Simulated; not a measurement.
# MoP: response to strain

Aim: deform MoP (equal xx and yy strain of +1 %) and compute stress, forces and field gradients with LAPW, PAW and all-electron datasets made for the crystal.

Method: DFT PBEsol, scalar-relativistic.

## Step 1: The starting structure

It takes space group P-6m2 (No. 187, hexagonal). Conventional cell: a = 3.223 Å, b = 3.223 Å, c = 3.191 Å, α = 90.00°, β = 90.00°, γ = 120.00°. Mo (site symmetry -6m2) has 6 P at 2.45 Å as nearest neighbours. P (site symmetry -6m2) has 6 Mo at 2.45 Å as nearest neighbours.

As a file:

```cif
data_structure
_symmetry_space_group_name_H-M 'P 1'
_symmetry_Int_Tables_number 1
_cell_length_a 3.2230
_cell_length_b 3.2230
_cell_length_c 3.1910
_cell_angle_alpha 90.000
_cell_angle_beta 90.000
_cell_angle_gamma 120.000
_cell_volume 28.71
loop_
_atom_site_label
_atom_site_type_symbol
_atom_site_fract_x
_atom_site_fract_y
_atom_site_fract_z
_atom_site_occupancy
Mo1 Mo 0.00000 0.00000 0.00000 1
P1 P 0.33333 0.66667 0.50000 1
```

Atoms are numbered in the order of the input: Mo1, P2.

## Step 2: After the deformation

Space group P-6m2 before, P-6m2 after.

## Step 3: LAPW, all electrons

The input, input.yaml:

```yaml
crystal:
  lattice:
    - [3.255230054, 0.0, 0.0]
    - [-1.6276150271, 2.8191119219, 0.0]
    - [0.0, 0.0, 3.191]
  atoms:
    - { symbol: Mo, position: [0.0, 0.0, 0.0] }
    - { symbol: P, position: [0.3333333333, 0.6666666667, 0.5] }
kpoints:
  mp_grid: { grid: [15, 15, 13] }
  band_path:
    path:
      - [0.0, 0.0, 0.0]
      - [0.5, 0.0, 0.0]
      - [0.3333333333, 0.3333333333, 0.0]
      - [0.0, 0.0, 0.0]
      - [0.0, 0.0, 0.5]
      - [0.5, 0.0, 0.5]
      - [0.3333333333, 0.3333333333, 0.5]
      - [0.0, 0.0, 0.5]
      - [0.5, 0.0, 0.5]
    npoints: 5
scf:
  occupations: { method: fermi_dirac, width: 0.08 }
hamiltonian:
  xc: pbesol
  pseudopotentials: { kind: all_electron, lapw: { basis_error: 0.00025 } }
output:
  forces: true
  stress: true
  eigenvalues: true
```

The run is started by

```bash
$ dft run input.yaml --threads 1 --pin off --max-ram 3072MiB --backend cpu --events-out ev --progress --plain --runs-dir out
```

The log of the run, shortened:

```text
LAPW: plane waves up to 8.779 Å⁻¹, error target 2.5e-4 eV per atom; small_component_spin mean_spin; P in spheres of 1.112 Å, 13 of its electrons in bands, Dirac shells []; Mo in spheres of 1.354 Å, 30 of its electrons in bands, Dirac shells []
[...]
Pseudopotentials: kind: all_electron
Pseudopotential: Mo, LAPW, valence charge 30, Koelling and Harmon's equation, gaussian nucleus
Pseudopotential: P, LAPW, valence charge 13, Koelling and Harmon's equation, gaussian nucleus
Functional definition: PBEsol
[...]
Crystal: 2 atoms, lattice volume = 29.283 Å³
Basis set: ecut = 293.6179870444661 eV, 339 PW (Γ), exchange–correlation at level 2
Bands: 26, of which v1, the nominal top of the filled ones, is band 22 counted from 1 (21 counted from 0)
Symmetry: 12 space group operations
Space group: P-6m2 (ITA 187), of the structure as read, at distance tolerance 3.1e-5 Å
k-points: 189 of 2925 (time reversal used)
[...]
SCF iter   1: F=—  HF=-119415.169705 eV  |F-HF|=—  |Δ(HF+E_count)|=         —  Δρ=6.55e-2  dr2=1.64e0  ethr=3.82e-3  ⟨swp⟩=2.0  Hψ=31349  notcnv=0
[...]
the basis was enlarged: its passes take 1.2 MiB over the memory plan, 1 of 1 planned eigensolver slots
[...]
SCF iter   7: F=-119414.169127 eV  HF=-119414.169127 eV  |F-HF|=1.49e-8  |Δ(HF+E_count)|=   1.85e-7  Δρ=3.61e-6  dr2=4.12e-9  ethr=1.09e-9  ⟨swp⟩=2.0  Hψ=14343  notcnv=0
[...]
NSCF: frozen V_eff on 41 k-points
SCF converged after 7 iterations
Free energy (F): -119414.169127 eV
[...]
E sigma→0 (E₀):  -119414.159376 eV
Entropy (-TS):   -0.019503 eV (-9.752 meV/atom)
Fermi energy:    18.648420 eV
[...]
--- Forces (eV/Å), atoms counted from 1 ---
  atom   1  Mo    -0.00000000    -0.00000000     0.00000000
  atom   2  P      0.00000000     0.00000000     0.00000000
[...]
--- Stress (GPa, compression-positive) ---
       -7.648389      -0.000000       0.000000
       -0.000000      -7.648389       0.000000
        0.000000       0.000000      -7.279580
  P = ⅓ Tr σ = -7.5255 GPa (-75.255 kbar)
--- Band table (eV; the first three rows and the last of 189) ---
[...]
```

Wall time 31 s (1 thread of Intel Xeon 6975P-C (Granite Rapids), shared host); peak memory 0.62 GiB.

This run gives: pressure -7.53 GPa; no gap.

## Step 4: PAW on the default files

The input, input.yaml:

```yaml
crystal:
  lattice:
    - [3.255230054, 0.0, 0.0]
    - [-1.6276150271, 2.8191119219, 0.0]
    - [0.0, 0.0, 3.191]
  atoms:
    - { symbol: Mo, position: [0.0, 0.0, 0.0] }
    - { symbol: P, position: [0.3333333333, 0.6666666667, 0.5] }
kpoints:
  mp_grid: { grid: [15, 15, 13] }
scf:
  occupations: { method: fermi_dirac, width: 0.08 }
hamiltonian:
  xc: pbesol
  pseudopotentials: { kind: paw }
output:
  forces: true
  stress: true
  eigenvalues: true
  efg: { contact_densities: true }
```

The run is started by

```bash
$ dft run input.yaml --threads 1 --pin off --max-ram 3072MiB --backend cpu --events-out ev --progress --plain --runs-dir out
```

The log of the run, shortened:

```text
Mo: output.efg is read without spin–orbit coupling, which moves field gradients at and beside such atoms by some per cent and up to a factor of two; PAW files take it under magnetization.noncollinear and magnetization.spin_orbit
[...]
Pseudopotentials: kind: paw
Pseudopotential: Mo, paw, valence charge 14, recommended cutoff 420 eV (normal)
Pseudopotential: P, paw, valence charge 5, recommended cutoff 420 eV (normal)
[... 1 set-up line as earlier in the session ...]
[...]
Crystal: 2 atoms, lattice volume = 29.283 Å³
Basis set: ecut = 420 eV, 599 PW (Γ), exchange–correlation on 48×48×48 points (8 copies of the dense FFT grid, shifted against one another)
Bands: 14, of which v1, the nominal top of the filled ones, is band 10 counted from 1 (9 counted from 0)
[... 2 set-up lines as earlier in the session ...]
[...]
--- Forces (eV/Å), atoms counted from 1 ---
  atom   1  Mo    -0.00000000     0.00000000     0.00000000
  atom   2  P     -0.00000000    -0.00000000     0.00000000
[...]
--- Stress (GPa, compression-positive) ---
       -7.671292      -0.000000       0.000000
       -0.000000      -7.671292       0.000000
        0.000000       0.000000      -7.318476
  P = ⅓ Tr σ = -7.5537 GPa (-75.537 kbar)
--- PAW observables at the nuclei: V_zz in 10²¹ V/m², potentials from the cell's mean, atoms counted from 1 ---
  atom   1  Mo V_zz =    -0.269612   η = 0.0000   by run symmetry: allowed
            electrostatic potential = -6357.931728 V   contact ρ = 594295.735724 e/Å³
  atom   2  P  V_zz =    -0.590086   η = 0.0000   by run symmetry: allowed
            electrostatic potential = -1503.298301 V   contact ρ = 15960.260036 e/Å³
--- Band table (eV; the first three rows and the last of 189) ---
  k-point 0: bands = ["-44.3761", "-18.5380", "-18.3526", "-18.3526", "2.9618", "12.6479", "13.4447", "13.4447", "16.1430", "17.0193", "17.0193", "20.7894", "20.7894", "22.0915"]
[...]
```

Run time: 3.8 s. Hardware: 1 thread of Intel Xeon 6975P-C (Granite Rapids), shared host; peak memory 0.44 GiB.

This run gives: pressure -7.55 GPa; no gap; Vzz Mo1 -0.27 (η = 0.00), P2 -0.59 (η = 0.00) (10²¹ V/m²).

## Step 5: Datasets made for this crystal

Changes to input.yaml since step 4:

```diff
@@ -14,3 +14,3 @@
   xc: pbesol
-  pseudopotentials: { kind: paw }
+  pseudopotentials: { kind: all_electron, datasets: crystal }
 output:
```

The run is started by

```bash
$ dft run input.yaml --threads 1 --pin off --max-ram 3072MiB --backend cpu --events-out ev --progress --plain --runs-dir out
```

The log of the run, shortened:

```text
[...]
band count auto-derived: 11 (N_el = 11.0; filled up to band 6; 10 by the electrons, moments and atoms)
Mo: output.efg is read without spin–orbit coupling, which moves field gradients at and beside such atoms by some per cent and up to a factor of two; PAW files take it under magnetization.noncollinear and magnetization.spin_orbit
[...]
[... 1 set-up line as earlier in the session ...]
Pseudopotential: Mo, paw, valence charge 14, recommended cutoff 300 eV (normal), Koelling and Harmon's equation, gaussian nucleus
Pseudopotential: P, paw, valence charge 5, recommended cutoff 300 eV (normal), Koelling and Harmon's equation, gaussian nucleus
[... 1 set-up line as earlier in the session ...]
[...]
Crystal: 2 atoms, lattice volume = 29.283 Å³
Basis set: ecut = 300 eV, 339 PW (Γ), exchange–correlation on 40×40×40 points (8 copies of the dense FFT grid, shifted against one another)
[...]
--- Forces (eV/Å), atoms counted from 1 ---
  atom   1  Mo     0.00000000    -0.00000000     0.00000000
  atom   2  P      0.00000000    -0.00000000     0.00000000
[...]
--- Stress (GPa, compression-positive) ---
       -7.646316      -0.000000       0.000000
        0.000000      -7.646316       0.000000
        0.000000       0.000000      -7.275673
  P = ⅓ Tr σ = -7.5228 GPa (-75.228 kbar)
  It holds what live shells' own plane waves past their cutoff add
--- PAW observables at the nuclei: V_zz in 10²¹ V/m², potentials from the cell's mean, atoms counted from 1 ---
  atom   1  Mo V_zz =    -0.316118   η = 0.0000   by run symmetry: allowed
            electrostatic potential = -6356.152970 V   contact ρ = 594344.235431 e/Å³
  atom   2  P  V_zz =    -0.599952   η = 0.0000   by run symmetry: allowed
            electrostatic potential = -1501.850432 V   contact ρ = 15973.090395 e/Å³
--- Band table (eV; the first three rows and the last of 189) ---
  k-point 0: bands = ["4.8835", "14.5704", "15.3669", "15.3669", "18.0636", "18.9432", "18.9432", "22.7118", "22.7118"]
[...]
```

Wall time 13 s (1 thread of Intel Xeon 6975P-C (Granite Rapids), shared host); peak memory 0.69 GiB.

Result: pressure -7.52 GPa; no gap; Vzz Mo1 -0.32 (η = 0.00), P2 -0.60 (η = 0.00) (10²¹ V/m²).

## Step 6: Stress and forces compared

Stress (GPa, compression positive):

```
          method     xx     yy     zz    yz    xz    xy
            LAPW  -7.65  -7.65  -7.28  0.00  0.00  0.00
             PAW  -7.67  -7.67  -7.32  0.00  0.00  0.00
crystal datasets  -7.65  -7.65  -7.28  0.00  0.00  0.00
```

```
          method  pressure (GPa)  Vzz Mo1 (10²¹ V/m²)  Vzz P2 (10²¹ V/m²)  SCF cycles, all passes
            LAPW           -7.53                    –                   –                       7
             PAW           -7.55                -0.27               -0.59                       6
crystal datasets           -7.52                -0.32               -0.60                      10
```

## Step 7: Outcome

| quantity | value |
| --- | --- |
| pressure | LAPW -7.53, PAW -7.55, crystal datasets -7.52 GPa |
| largest shear or deviatoric stress (LAPW) | 0.25 GPa |

In words: The largest part of the stress beyond the pressure is 0.25 GPa in size, in the zz component; the atoms are carried along and not relaxed. No run of the undeformed cell stands beside it, so the pressure holds what the given cell had before the change. PAW: stress within 0.04 GPa of LAPW. Crystal datasets: stress within 0.01 GPa of LAPW.
